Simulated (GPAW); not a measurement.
The system is ZrZn.

```xyz
2
Lattice="3.3233 0.0000 0.0000 0.0000 3.3233 0.0000 0.0000 0.0000 3.3233" Properties=species:S:1:pos:R:3 pbc="T T T"
Zr    1.6616    1.6616    1.6616
Zn    0.0000    0.0000    0.0000
```

The cell comes from a database or a generator and needn't be the stable form of this composition.

```yaml
Program: GPAW 26.7.0
Task: relaxation of cell and atoms
Functional: MS2
Potentials_or_basis: GPAW PAW data sets (gpaw-data 1.2.1)
Cutoff: 600 eV
Basis: pw
k_mesh: 5 × 5 × 5
Occupations: fermi-dirac, width 0.05 eV
Spin: collinear spin, random start
Starting_moments: "[-0.02, 0.0] μB"
Hubbard_terms: Zr d U = 5.3 eV
```

At the start: pressure 5.8 GPa; volume 18.35 Å³/atom.

Task: How do energy, volume and symmetry change on relaxing?

Result: Over 4 steps the energy falls by 16.4 meV/atom and the volume is 19.27 Å³/atom (+5.0 %); space group Pm-3m (No. 221, to 0.05 Å); moment 0.00 μB per cell.

The path:
| step | energy change (eV) | largest force (eV/Å) | pressure (GPa) | volume (Å³) |
| --- | --- | --- | --- | --- |
| 1 | 0.0000 | 0.0000 | 5.81 | 36.70 |
| 2 | -0.0163 | 0.0000 | 3.99 | 37.23 |
| 3 | -0.0326 | 0.0000 | 0.19 | 38.47 |
| 4 | -0.0327 | 0.0000 | 0.01 | 38.53 |

Final structure:
```
Zr Zn
1.0
     3.37764    0.00000    0.00000
     0.00000    3.37764    0.00000
     0.00000    0.00000    3.37764
Zr Zn
1 1
Direct
  0.50000 0.50000 0.50000
  0.00000 0.00000 0.00000
```

Caveat: the k mesh is coarse; each step starts from the last one's moments, so a moment once lost doesn't come back; the real-space grid changes only in steps as the cell moves; the PAW data sets were made with another functional, which shifts forces and pressure a little; the U is typed as a test and isn't derived for this compound.

The MS2+U cell relaxation behind this (2 atoms in its input) took 2.1 min (wall time) on one thread of Arm Neoverse V2. The host was shared, so the time is rough.
